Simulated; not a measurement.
**Al3Cu: symmetry broken, then relaxed**

This session takes Al3Cu and sets out to disturb the structure and relax it again and break the symmetry and see whether a relaxation comes back.

Program: an electronic-structure code. Level of theory: DFT r2SCAN, scalar-relativistic, plane waves, PAW. These are calculated values, not measurements.

1 further run of the same task is left out (set aside as unsound or not needed).

### Step 1. The structure to begin with

The structure is cubic, space group Pm-3m (No. 221). Conventional cell: a = 3.889 Å, b = 3.889 Å, c = 3.889 Å, α = 90.00°, β = 90.00°, γ = 90.00°. Around Al (site symmetry 4/mmm) lie 8 Al at 2.75 Å and 4 Cu at 2.75 Å. Cu (site symmetry m-3m) is surrounded by 12 Al at 2.75 Å.

As a file:

```
Al Cu
1.0
     3.88912    0.00000    0.00000
     0.00000    3.88912    0.00000
     0.00000    0.00000    3.88912
Al Cu
3 1
Direct
  0.00000 0.50000 0.50000
  0.50000 0.00000 0.50000
  0.50000 0.50000 0.00000
  0.00000 0.00000 0.00000
```

It goes back to an entry of the Materials Project, which need not be the stable form.

It is the result of an earlier relaxation at this level (volume 14.71 Å³/atom; gap on the mesh: none (metal)).

### Step 2. The reference: the undisturbed cell on the scan's mesh

The input, input.yaml:

```yaml
crystal:
  lattice:
    - [3.8891206725, 0.0, 0.0]
    - [0.0, 3.8891206725, 0.0]
    - [0.0, 0.0, 3.8891206725]
  atoms:
    - { symbol: Al, position: [0.0, 0.5, 0.5] }
    - { symbol: Al, position: [0.5, 0.0, 0.5] }
    - { symbol: Al, position: [0.5, 0.5, 0.0] }
    - { symbol: Cu, position: [0.0, 0.0, 0.0] }
basis:
  ecutwfc: 500
kpoints:
  mp_grid: { grid: [10, 10, 10] }
hamiltonian:
  xc: r2scan
scf:
  occupations: { method: gaussian, width: 0.15 }
output:
  forces: true
  stress: true
  eigenvalues: true
```

Started as:

```
$ dft run input.yaml --threads 2 --pin off --max-ram 5120MiB --backend cpu --events-out ev --progress --plain --runs-dir out
```

The log of the run:

```text
Warning: RAYON_NUM_THREADS=2 ignored (pool sized by the plan → 2); use --threads N
Engine: dft, aarch64-unknown-linux-gnu
Pseudopotentials: kind: paw
Pseudopotential: Al, paw, valence charge 3, recommended cutoff 500 eV (meta_gga), Al.paw
Pseudopotential: Cu, paw, valence charge 19, recommended cutoff 500 eV (meta_gga), Cu.paw
Functional definition: r2SCAN
  parameter k0 = 0.174
  parameter k1 = 0.065
  parameter a1 = 4.9479
  exchange = r2scan_x(k0 = k0, k1 = k1, a1 = a1)
  correlation = r2scan_c
Crystal: 4 atoms, lattice volume = 58.824 Å³
Basis set: ecut = 500 eV, 1503 PW (Γ), exchange–correlation on 120×120×120 points (64 copies of the dense FFT grid, shifted against one another)
Bands: 18, of which v1, the nominal top of the filled ones, is band 14 counted from 1 (13 counted from 0)
Symmetry: 48 space group operations
Space group: Pm-3m (ITA 221), of the structure as read, at distance tolerance 3.9e-5 Å
k-points: 56 of 1000
Non-local potential: Al, projectors of the file, l = 0: 2, l = 1: 2, l = 2: 1
Non-local potential: Cu, projectors of the file, l = 0: 3, l = 1: 2, l = 2: 3, l = 3: 1
PAW form: soft (Blöchl's): semilocal exchange-correlation on the pseudo side does not see the compensation charge
PAW frozen core: Al, regenerated for the run's functional (the file was generated under x = pbe(κ = 0.804, μ = 0.2195149727645171), c = pbe(β = 0.06672455060314922))
PAW frozen core: Cu, regenerated for the run's functional (the file was generated under x = pbe(κ = 0.804, μ = 0.2195149727645171), c = pbe(β = 0.06672455060314922))
PAW one-centre angular grid: Al, 302 points (default); XC on 160 Gauss nodes
PAW one-centre angular grid: Cu, 590 points (default); XC on 160 Gauss nodes
Initial density: superposition of atomic densities (neutral atoms: chi_scale 0, normalization atom), corrected by the library's trained network
Initial wavefunctions: pseudopotential atomic-orbital guess
Functional: x = r2scan, c = r2scan; τ floored in thin density (d = 2e-4 eV/Å³)
SCF iter   1: F=—  HF=-8252.614965 eV  |F-HF|=—  |Δ(HF+E_count)|=         —  Δρ=2.66e-2  dr2=3.06e-1  dr2_τ=1.62e-2  ethr=1.77e-3  ⟨swp⟩=5.8  Hψ=5304  notcnv=0
preconditioner: auto → Kerker (q_TF=auto, 2.411 Å⁻¹)  [metal: Δε(μ)=0.108 eV  Ē_g=7.499 eV  σ=0.150 eV  W_gap=0.36  n_scr=18 (ndim 8)  ℏωp=21.7 eV  f_vac=0.000  D(μ)=0.87/eV (n_scr^D=6)]
SCF iter   2: F=—  HF=-8252.645095 eV  |F-HF|=—  |Δ(HF+E_count)|=   3.01e-2  Δρ=2.36e-2  dr2=1.76e-1  dr2_τ=1.63e-3  ethr=1.09e-3  ⟨swp⟩=2.2  Hψ=2174  notcnv=0  defer=9
SCF iter   3: F=—  HF=-8252.598552 eV  |F-HF|=—  |Δ(HF+E_count)|=   4.65e-2  Δρ=4.75e-3  dr2=1.77e-2  dr2_τ=3.32e-5  ethr=6.28e-4  ⟨swp⟩=2.0  Hψ=1649  notcnv=0  defer=9
SCF iter   4: F=—  HF=-8252.594330 eV  |F-HF|=—  |Δ(HF+E_count)|=   4.22e-3  Δρ=2.28e-3  dr2=1.68e-3  dr2_τ=1.86e-5  ethr=6.31e-5  ⟨swp⟩=1.4  Hψ=1550  notcnv=0  defer=9
SCF iter   5: F=—  HF=-8252.594594 eV  |F-HF|=—  |Δ(HF+E_count)|=   2.64e-4  Δρ=6.36e-4  dr2=3.99e-4  dr2_τ=9.42e-7  ethr=6.01e-6  ⟨swp⟩=2.1  Hψ=1368  notcnv=0  defer=9
SCF iter   6: F=—  HF=-8252.594527 eV  |F-HF|=—  |Δ(HF+E_count)|=   6.69e-5  Δρ=4.24e-4  dr2=1.26e-4  dr2_τ=3.25e-7  ethr=1.43e-6  ⟨swp⟩=1.0  Hψ=999  notcnv=0  defer=9
SCF iter   7: F=—  HF=-8252.594505 eV  |F-HF|=—  |Δ(HF+E_count)|=   2.28e-5  Δρ=1.07e-4  dr2=7.33e-6  dr2_τ=2.45e-8  ethr=4.52e-7  ⟨swp⟩=1.3  Hψ=1121  notcnv=0  defer=9
SCF iter   8: F=—  HF=-8252.594496 eV  |F-HF|=—  |Δ(HF+E_count)|=   8.99e-6  Δρ=9.22e-6  dr2=8.24e-8  dr2_τ=5.17e-10  ethr=3.57e-10  ⟨swp⟩=3.8  Hψ=4099  notcnv=0
SCF iter   9: F=-8252.594496 eV  HF=-8252.594496 eV  |F-HF|=4.91e-9  |Δ(HF+E_count)|=   1.72e-9  Δρ=3.24e-6  dr2=7.16e-9  dr2_τ=3.16e-11  ethr=2.94e-10  ⟨swp⟩=2.2  Hψ=3534  notcnv=0
SCF 1 converged in 9 iterations: F = -8252.594496 eV  dr2 = 7.16e-9
SCF converged after 9 iterations
Free energy (F): -8252.594496 eV
Harris-Foulkes:  -8252.594496 eV  (|F-HF|=4.91e-9)
Internal energy: -8252.583864 eV  (E = F + TS)
E sigma→0 (E₀):  -8252.589180 eV
Entropy (-TS):   -0.010631 eV (-2.658 meV/atom)
Fermi energy:    10.312560 eV
--- Per-component energies (eV) ---
  E_band       = -472.650319
  E_kinetic    = 370.488905
  E_local      = -6017.825969  (includes V_loc(G=0)·N_el)
  E_nonlocal   = 422.251103
  E_hartree    = 2728.875334
  E_xc         = -194.880544
  E_vxc        = -219.881501  (∫ρ·V_xc dr)
  E_paw        = -3095.949400  (= ΣΔE_a)
  E_vpaw       = -498.426100  (= ΣTr[D̂ρ^β])
  E_aug_tail   = 0.000143  (compensation charges beyond the density's cutoff)
  E_vtau       = 13.000312  (kinetic-family band-sum trace: ∫τ·v_τ [+ j·A + Jᵃ·Aᵃ] dr)
  E_ewald      = -2465.062004
  E_core_change = -0.481432  (= ΣΔE_core)
  E_smearing   = -0.010631  (= −TS)
  E_closure    = 0.000000  (closes the sum)
  Σ components = -8252.594496   (vs F -8252.594496, Δ=0.00e0)
--- Forces (eV/Å), atoms counted from 1 ---
  atom   1  Al     0.00000000    -0.00000000     0.00000000
  atom   2  Al     0.00000000    -0.00000000    -0.00000000
  atom   3  Al     0.00000000    -0.00000000     0.00000000
  atom   4  Cu    -0.00000000    -0.00000000     0.00000000
  max |Σ_I F_I| component: 1.04e-30 eV/Å
--- Stress (GPa, compression-positive) ---
        0.016620      -0.000000       0.000000
        0.000000       0.016620       0.000000
        0.000000       0.000000       0.016620
  P = ⅓ Tr σ = 0.0166 GPa (0.166 kbar)
--- Band table (eV; the first three rows and the last of 56) ---
  k-point 0: bands = ["-106.9872", "-62.7999", "-62.7999", "-62.7999", "-1.6754", "5.7767", "5.7767", "6.5562", "6.5562", "6.5562", "7.6607", "7.6607", "7.6607", "9.6337", "10.9604", "10.9604", "17.2782", "17.2782"]
  k-point 1: bands = ["-106.9872", "-62.7999", "-62.7999", "-62.7999", "-1.5714", "5.5370", "5.7985", "6.4833", "6.4833", "6.5597", "7.0412", "7.8286", "7.8286", "10.0146", "11.0227", "11.6893", "15.9063", "15.9063"]
  k-point 2: bands = ["-106.9872", "-62.8000", "-62.7999", "-62.7999", "-1.2605", "4.5588", "5.8561", "6.3431", "6.3431", "6.5691", "6.6601", "8.2556", "8.2556", "10.2949", "11.2153", "13.4973", "14.3333", "14.3333"]
  k-point 55: bands = ["-106.9872", "-62.8001", "-62.8001", "-62.8001", "4.7408", "4.7408", "4.7408", "4.8525", "5.9252", "5.9252", "5.9252", "6.7851", "6.7851", "7.7249", "8.4032", "8.4032", "8.4032", "23.1932"]
```

Run time: 4.4 s. Hardware: 2 threads of Arm Neoverse V2, shared host; peak memory 0.47 GiB.

Reference values: F = -8252.5945 eV; pressure 0.02 GPa; largest force 0.000 eV/Å; gap on the mesh none (metal).

### Step 3. The disturbance

Atom 4 moved 1.20 Å. Displacements in the unstrained cell, with the mean shift removed:

```csv
atom,ux (Å),uy (Å),uz (Å)
Al1,-0.130,-0.269,-0.026
Al2,-0.130,-0.269,-0.026
Al3,-0.130,-0.269,-0.026
Cu4,0.389,0.808,0.079
```

### Step 4. The disturbed cell, one point

The input, input.yaml:

```yaml
crystal:
  lattice:
    - [3.8891206725, 0.0, 0.0]
    - [0.0, 3.8891206725, 0.0]
    - [0.0, 0.0, 3.8891206725]
  atoms:
    - { symbol: Al, position: [-0.0333102336, 0.4307577927, 0.4931988126] }
    - { symbol: Al, position: [0.4666897664, -0.0692422073, 0.4931988126] }
    - { symbol: Al, position: [0.4666897664, 0.4307577927, -0.0068011874] }
    - { symbol: Cu, position: [0.0999307009, 0.207726622, 0.0204035621] }
basis:
  ecutwfc: 500
kpoints:
  mp_grid: { grid: [10, 10, 10] }
hamiltonian:
  xc: r2scan
scf:
  occupations: { method: gaussian, width: 0.15 }
output:
  forces: true
  stress: true
  eigenvalues: true
```

Started as:

```
$ dft run input.yaml --threads 2 --pin off --max-ram 5120MiB --backend cpu --events-out ev --progress --plain --runs-dir out
```

The log of the run, cut to the lines that bear on the results:

```text
Warning: RAYON_NUM_THREADS=2 ignored (pool sized by the plan → 2); use --threads N
[...]
Pseudopotentials: kind: paw
Pseudopotential: Al, paw, valence charge 3, recommended cutoff 500 eV (meta_gga), Al.paw
Pseudopotential: Cu, paw, valence charge 19, recommended cutoff 500 eV (meta_gga), Cu.paw
Functional definition: r2SCAN
[...]
Crystal: 4 atoms, lattice volume = 58.824 Å³
[...]
  atom   4  Cu   -12.35778027   -10.21257514    -0.86172853
[...]
--- Stress (GPa, compression-positive) ---
       56.737559      31.408183      -5.011240
       31.408179      30.524747       1.788450
       -5.011241       1.788450      23.684030
  P = ⅓ Tr σ = 36.9821 GPa (369.821 kbar)
--- Band table (eV; the first three rows and the last of 504) ---
  k-point 0: bands = ["-108.6637", "-64.8564", "-64.4245", "-64.2739", "-1.7856", "3.6963", "4.0459", "4.2247", "4.6305", "4.7950", "7.5629", "7.8059", "8.4365", "9.0860", "10.2753", "10.7726", "16.2645", "16.8871"]
[...]
```

It took 60 s on 2 threads of Arm Neoverse V2, shared host; peak memory 0.97 GiB.

[end of part 1 of 3]
